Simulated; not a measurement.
# Tb3Si: from a guess to a relaxed structure

The task: take a trial cell of Tb3Si to zero force and stress.

Program: an electronic-structure code. Level of theory: DFT PBE, scalar-relativistic, plane waves, PAW; 4f electrons in the core of a trivalent norm-conserving potential. These are calculated values, not measurements.

## Step 1: The starting structure

Symmetry: P4/mmm, No. 123, tetragonal system. The conventional cell has a = 2.854 Å, b = 2.854 Å, c = 11.541 Å, α = 90.00°, β = 90.00°, γ = 90.00°. Tb (site symmetry 4mm) has 1 Si at 2.47 Å in its first shell of neighbours. Tb (site symmetry 4/mmm) is surrounded by 4 Tb at 2.85 Å. Si (site symmetry 4/mmm) has 2 Tb at 2.47 Å in its first shell of neighbours.

Structure file:

```cif
data_structure
_symmetry_space_group_name_H-M 'P 1'
_symmetry_Int_Tables_number 1
_cell_length_a 2.8538
_cell_length_b 2.8538
_cell_length_c 11.5414
_cell_angle_alpha 90.000
_cell_angle_beta 90.000
_cell_angle_gamma 90.000
_cell_volume 94.00
loop_
_atom_site_label
_atom_site_type_symbol
_atom_site_fract_x
_atom_site_fract_y
_atom_site_fract_z
_atom_site_occupancy
Tb1 Tb 0.00000 0.00000 0.21363 1
Tb2 Tb 0.00000 0.00000 0.50000 1
Tb3 Tb 0.00000 0.00000 0.78637 1
Si1 Si 0.00000 0.00000 0.00000 1
```

Recipe of the guess: species swapped into a database cell of AgTe3 (P4/mmm, No. 123), with Si on the Ag sites and Tb on the Te sites. Its size is a rough estimate.

## Step 2: A first look at the guess

Contents of input.yaml:

```yaml
crystal:
  lattice:
    - [2.85382115, 0.0, 0.0]
    - [0.0, 2.85382115, 0.0]
    - [0.0, 0.0, 11.54140107]
  atoms:
    - { symbol: Tb, position: [0.0, 0.0, 0.213634] }
    - { symbol: Tb, position: [0.0, 0.0, 0.5] }
    - { symbol: Tb, position: [0.0, 0.0, 0.786366] }
    - { symbol: Si, position: [0.0, 0.0, 0.0] }
basis:
  ecutwfc: 690
kpoints:
  mp_grid: { grid: [6, 6, 2] }
hamiltonian:
  xc: pbe
  pseudopotentials:
    kind: paw
    paw: { Tb: "pseudopotentials/pbe/nc/lanthanide_3plus/Tb.nc.paw" }
scf:
  occupations: { method: gaussian, width: 0.1 }
  lower_state_search: "off"
output:
  forces: true
  stress: true
  eigenvalues: true
```

Launch:

```sh
$ dft run input.yaml --threads 1 --pin off --max-ram 2560MiB --backend cpu --events-out ev --progress --plain --runs-dir out
```

What it wrote, cut to the lines that bear on the results:

```text
[...]
SCF converged after 8 iterations
Free energy (F): -4112.813292 eV
[...]
E sigma→0 (E₀):  -4112.801702 eV
Entropy (-TS):   -0.023180 eV (-5.795 meV/atom)
Fermi energy:    12.089106 eV
[...]
--- Forces (eV/Å), atoms counted from 1 ---
  atom   1  Tb     0.00000000     0.00000000     2.89420473
  atom   2  Tb     0.00000000    -0.00000000     0.00000000
  atom   3  Tb    -0.00000000     0.00000000    -2.89420473
  atom   4  Si    -0.00000000    -0.00000000     0.00000000
[...]
--- Stress (GPa, compression-positive) ---
       12.468739      -0.000000       0.000000
       -0.000000      12.468739      -0.000000
        0.000000      -0.000000      23.921823
  P = ⅓ Tr σ = 16.2864 GPa (162.864 kbar)
--- Band table (eV; the first three rows and the last of 20) ---
  k-point 0: bands = ["-33.8790", "-33.4047", "-33.4044", "-10.8378", "-10.3866", "-10.1708", "-9.4437", "-9.4437", "-9.0338", "-9.0338", "-9.0330", "-9.0330", "2.5954", "8.0659", "8.1276", "9.8465", "10.4739", "10.8733", "11.2258", "11.2280", "11.2744", "12.4998", "16.5385"]
[...]
```

It took 9.7 s on 1 thread of Arm Neoverse N1, shared host; peak memory 0.36 GiB.

From the probe: pressure 16.3 GPa, largest force 2.89 eV/Å, gap on this mesh none (metal). A guess like this is first relaxed loosely on the coarse mesh.

(Continued in part 2 of 3.)
